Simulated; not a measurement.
# LaRu2 and its elements: formation energy from the elements, by script

Is LaRu2 stable against its elements? Aim: a formation energy from the elements, for LaRu2 and its elements, run from a script.

All numbers are computed with the Python package of the program. Level of theory: DFT r2SCAN, plane waves, PAW.

**What was measured.**

“In situ and real-time monitoring of structure formation during non-reactive sputter deposition of lanthanum and reactive sputter deposition of lanthanum nitride”, 2018, pmc:6068614 quotes, for a bulk crystal of La: lattice constant a 3.772 Å.

The runs below are set against these values where they give the same quantity.

## Step 1: Starting point

LaRu2 Fd-3m: The structure is cubic, space group Fd-3m (No. 227). The conventional cell has a = 7.710 Å, b = 7.710 Å, c = 7.710 Å, α = 90.00°, β = 90.00°, γ = 90.00°. La (site symmetry -43m) is surrounded by 12 Ru at 3.20 Å and 4 La at 3.34 Å. Ru (site symmetry -3m) has 6 Ru at 2.73 Å as nearest neighbours.

La P6_3/mmc: It takes space group P6_3/mmc (No. 194, hexagonal). Conventional cell: a = 3.770 Å, b = 3.770 Å, c = 12.159 Å, α = 90.00°, β = 90.00°, γ = 120.00°. Around La (site symmetry -3m) lie 12 La at 3.74 to 3.77 Å. La (site symmetry -6m2) is surrounded by 12 La at 3.74 to 3.77 Å.

Ru P6_3/mmc: It takes space group P6_3/mmc (No. 194, hexagonal). The conventional cell has a = 2.706 Å, b = 2.706 Å, c = 4.282 Å, α = 90.00°, β = 90.00°, γ = 120.00°. Ru (site symmetry -6m2) has 12 Ru at 2.65 to 2.71 Å as nearest neighbours.

The script holds or builds the structure itself.

## Step 2: The script

laru2.py

```python
"""Heat of formation of LaRu2 at zero temperature, after relaxing cells and atoms."""

from collections import Counter
import warnings

import dft as az
import numpy as np

PHASES = {
    "LaRu2": (
        [(0.0, 3.855, 3.855), (3.855, 0.0, 3.855), (3.855, 3.855, 0.0)],
        [
            ("La", (0.0, 0.0, 0.0)),
            ("La", (0.25, 0.25, 0.25)),
            ("Ru", (0.625, 0.625, 0.625)),
            ("Ru", (0.125, 0.625, 0.625)),
            ("Ru", (0.625, 0.625, 0.125)),
            ("Ru", (0.625, 0.125, 0.625)),
        ],
    ),
    "La": (
        [(3.77, 0.0, 0.0), (-1.885, 3.26491577, 0.0), (0.0, 0.0, 12.159)],
        [
            ("La", (0.0, 0.0, 0.0)),
            ("La", (0.0, 0.0, 0.5)),
            ("La", (1 / 3, 2 / 3, 0.75)),
            ("La", (2 / 3, 1 / 3, 0.25)),
        ],
    ),
    "Ru": (
        [(2.7058, 0.0, 0.0), (-1.3529, 2.34329154, 0.0), (0.0, 0.0, 4.2819)],
        [
            ("Ru", (1 / 3, 2 / 3, 0.25)),
            ("Ru", (2 / 3, 1 / 3, 0.75)),
        ],
    ),
}


def build(vectors, sites):
    crystal = az.Crystal(lattice=az.Lattice.of(vectors))
    for symbol, position in sites:
        crystal = crystal.atom(symbol, position)
    return crystal


def ground_state(name, crystal):
    calc = (
        crystal.calculation()
        .functional("r2scan")
        .basis(620)
        .kpoints(spacing=0.39)
        .occupations("cold", width=0.1)
        .stress()
    )
    calc = calc.relax(force_tolerance=0.03, max_steps=40, cell=True)
    return calc.run()


def counts(outcome):
    return Counter(site.symbol for site in outcome.lattice.sites)

def formation_energy(outcome, mu):
    n = counts(outcome)
    return (outcome.report["energy_sigma0_ev"] - sum(k * mu[element] for element, k in n.items())) / sum(n.values())


def volume_per_atom(outcome):
    return abs(np.linalg.det(outcome.lattice.cell_ang)) / len(outcome.lattice.sites)

warnings.simplefilter("ignore", az.DeckWarning)

phases = {name: build(*cell) for name, cell in PHASES.items()}

done = {}
for name, crystal in phases.items():
    done[name] = ground_state(name, crystal)
    print(f"{name}: {done[name].report['energy_sigma0_ev']:.4f} eV, {len(done[name].lattice.sites)} atoms")

# chemical potentials of the elements at zero temperature
references = {"La": "La", "Ru": "Ru"}
mu = {element: done[name].report["energy_sigma0_ev"] / len(done[name].lattice.sites) for element, name in references.items()}

target = done["LaRu2"]
heat = formation_energy(target, mu)
for element, value in mu.items():
    print(f"mu({element}) = {value:.4f} eV from {references[element]}, {volume_per_atom(done[references[element]]):.2f} A^3/atom")
print(f"formation energy of LaRu2: {heat:.4f} eV/atom = {96.4853 * heat:.1f} kJ/mol of atoms")
```

## Step 3: The input behind the calls

The engine receives this input (first run):

```yaml
crystal:
  lattice:
    - [0.0, 3.855, 3.855]
    - [3.855, 0.0, 3.855]
    - [3.855, 3.855, 0.0]
  atoms:
    - { symbol: La, position: [0.0, 0.0, 0.0] }
    - { symbol: La, position: [0.25, 0.25, 0.25] }
    - { symbol: Ru, position: [0.625, 0.625, 0.625] }
    - { symbol: Ru, position: [0.125, 0.625, 0.625] }
    - { symbol: Ru, position: [0.625, 0.625, 0.125] }
    - { symbol: Ru, position: [0.625, 0.125, 0.625] }
basis:
  ecutwfc: 620.0
kpoints:
  mp_grid:
    kspacing: 0.39
hamiltonian:
  xc: r2scan
scf:
  occupations:
    method: cold
    width: 0.1
relax:
  f_tol: 0.03
  max_steps: 40
  cell: {}
output:
  stress: true
```

## Step 4: Launch

Command:

```
> python laru2.py
```

Output:

```text
LaRu2: -36092.6727 eV, 6 atoms
La: -25058.6335 eV, 4 atoms
Ru: -11781.3488 eV, 2 atoms
mu(La) = -6264.6584 eV from La, 37.15 A^3/atom
mu(Ru) = -5890.6744 eV from Ru, 13.52 A^3/atom
formation energy of LaRu2: -0.1097 eV/atom = -10.6 kJ/mol of atoms
```

It took 3.5 min on 1 thread of Arm Neoverse N1, shared host; peak memory 0.97 GiB.

## Step 5: Inputs of later runs

The engine's inputs for the other runs:

Run 2, against run 1:

```diff
@@ -3,3 +3,3 @@
-    - [0.0, 3.855, 3.855]
-    - [3.855, 0.0, 3.855]
-    - [3.855, 3.855, 0.0]
+    - [3.77, 0.0, 0.0]
+    - [-1.885, 3.26491577, 0.0]
+    - [0.0, 0.0, 12.159]
@@ -8,5 +8,3 @@
-    - { symbol: La, position: [0.25, 0.25, 0.25] }
-    - { symbol: Ru, position: [0.625, 0.625, 0.625] }
-    - { symbol: Ru, position: [0.125, 0.625, 0.625] }
-    - { symbol: Ru, position: [0.625, 0.625, 0.125] }
-    - { symbol: Ru, position: [0.625, 0.125, 0.625] }
+    - { symbol: La, position: [0.0, 0.0, 0.5] }
+    - { symbol: La, position: [0.3333333333333333, 0.6666666666666666, 0.75] }
+    - { symbol: La, position: [0.6666666666666666, 0.3333333333333333, 0.25] }
```

Run 3, against run 1:

```diff
@@ -3,3 +3,3 @@
-    - [0.0, 3.855, 3.855]
-    - [3.855, 0.0, 3.855]
-    - [3.855, 3.855, 0.0]
+    - [2.7058, 0.0, 0.0]
+    - [-1.3529, 2.34329154, 0.0]
+    - [0.0, 0.0, 4.2819]
@@ -7,6 +7,2 @@
-    - { symbol: La, position: [0.0, 0.0, 0.0] }
-    - { symbol: La, position: [0.25, 0.25, 0.25] }
-    - { symbol: Ru, position: [0.625, 0.625, 0.625] }
-    - { symbol: Ru, position: [0.125, 0.625, 0.625] }
-    - { symbol: Ru, position: [0.625, 0.625, 0.125] }
-    - { symbol: Ru, position: [0.625, 0.125, 0.625] }
+    - { symbol: Ru, position: [0.3333333333333333, 0.6666666666666666, 0.25] }
+    - { symbol: Ru, position: [0.6666666666666666, 0.3333333333333333, 0.75] }
```

## Step 6: What each run gave

One row for each of the 3 runs:

| run | system | space group at the end | energy (eV/atom) | from the elements (meV/atom) | final volume (Å³/atom) | SCF cycles in all | CPU time (s) |
| --- | --- | --- | --- | --- | --- | --- | --- |
| 1 | LaRu2 (6 atoms) | Fd-3m | -6015.4455 | -109.7 | 18.80 | 34 | 84 |
| 2 | La (4 atoms) | P6_3/mmc | -6264.6584 | 0.0 | 37.15 | 43 | 110 |
| 3 | Ru (2 atoms) | P6_3/mmc | -5890.6744 | 0.0 | 13.52 | 30 | 20 |

Energies are extrapolated to zero smearing width, as in the script. Totals carry meaning only in balanced differences at one level of theory.

## Step 7: The relaxation of run 1, step by step

Relaxation path:

| step | energy from step 1 (eV/cell) | largest force component (eV/Å) | pressure (GPa) | volume (Å³) |
| --- | --- | --- | --- | --- |
| 1 | 0.0000 | 0.0000 | -2.29 | 114.58 |
| 2 | 0.0152 | 0.0000 | 3.65 | 110.18 |
| 3 | -0.0133 | 0.0000 | -0.09 | 112.84 |
| 4 | -0.0134 | 0.0000 | 0.00 | 112.77 |
| 5 | -0.0131 | 0.0000 | 0.00 | 112.77 |

Step 1 is the start. Step 5 repeats the geometry before it on a plane-wave basis chosen anew for that cell, so its energy need not be comparable with the rows above. Step 2 was tried and not accepted.

Lengths and angles in the start's conventional setting:

|  | before | after | change |
| --- | --- | --- | --- |
| a (Å) | 7.710 | 7.669 | -0.5 % |
| b (Å) | 7.710 | 7.669 | -0.5 % |
| c (Å) | 7.710 | 7.669 | -0.5 % |
| volume (Å³/atom) | 19.10 | 18.80 | -1.6 % |
| shortest distance (Å) | 2.726 | 2.711 | -0.5 % |
| space group (0.01 Å) | Fd-3m | Fd-3m | same |

Forces and stress were held to the start's 48 operations: a distortion of lower symmetry was not tested.

## Step 8: Path of the relaxation of run 2

Relaxation path:

```csv
step,energy from step 1 (eV/cell),largest force component (eV/Å),pressure (GPa),volume (Å³)
1,0.0000,0.0000,0.14,149.66
2,-0.0299,0.0000,-0.10,150.21
3,-0.0287,0.0000,0.43,145.75
4,-0.0452,0.0000,-0.08,149.27
5,-0.0459,0.0000,0.01,148.60
6,-0.0458,0.0000,0.01,148.60
```

Step 1 is the start. Step 6 repeats the geometry before it on a plane-wave basis chosen anew for that cell, so its energy need not be comparable with the rows above. Step 3 was tried and not accepted.

|  | before | after | change |
| --- | --- | --- | --- |
| a (Å) | 3.770 | 3.840 | +1.9 % |
| b (Å) | 3.770 | 3.840 | +1.9 % |
| c (Å) | 12.159 | 11.638 | -4.3 % |
| volume (Å³/atom) | 37.42 | 37.15 | -0.7 % |
| shortest distance (Å) | 3.739 | 3.658 | -2.2 % |
| space group (0.01 Å) | P6_3/mmc | P6_3/mmc | same |

The run keeps the 24 symmetry operations of the start, so it could not have lowered the symmetry.

## Step 9: Summary of results

| quantity | value |
| --- | --- |
| formation energy | -0.1097 eV/atom |
| runs compared | 3 |
| energy of LaRu2 (run 1) from the elements | -110 meV/atom |

In words: The formation energy is negative: it is stable against its elements at zero temperature, which says nothing yet of competing compounds. The formation energy is -0.110 eV an atom (-10.6 kJ per mole of atoms), so LaRu2 lies below the reference phases. In run 1, over 2 moves the cell shrank by 1.6 % in volume, and the space group stayed Fd-3m. A measured lattice constant a of La is 3.772 Å (quoted in “In situ and real-time monitoring of structure formation during non-reactive sputter deposition of lanthanum and reactive sputter deposition of lanthanum nitride”, 2018, pmc:6068614); the calculated 3.840 Å misses it by +1.8 %. That is the cell relaxed with r2SCAN, without thermal expansion or zero-point motion. In run 2, over 3 moves the cell shrank by 0.7 % in volume, and the space group stayed P6_3/mmc. Spin is left out of this run. For the metals among these cells the mesh is coarse, so their volumes and pressures are rough. The compound is the structure given, not necessarily its lowest; energies are at zero temperature, with no correction for gases. A semilocal functional's error on such energies is often 0.05 to 0.1 eV an atom, and 0.1 to 0.3 eV against gases such as O2 or F2.
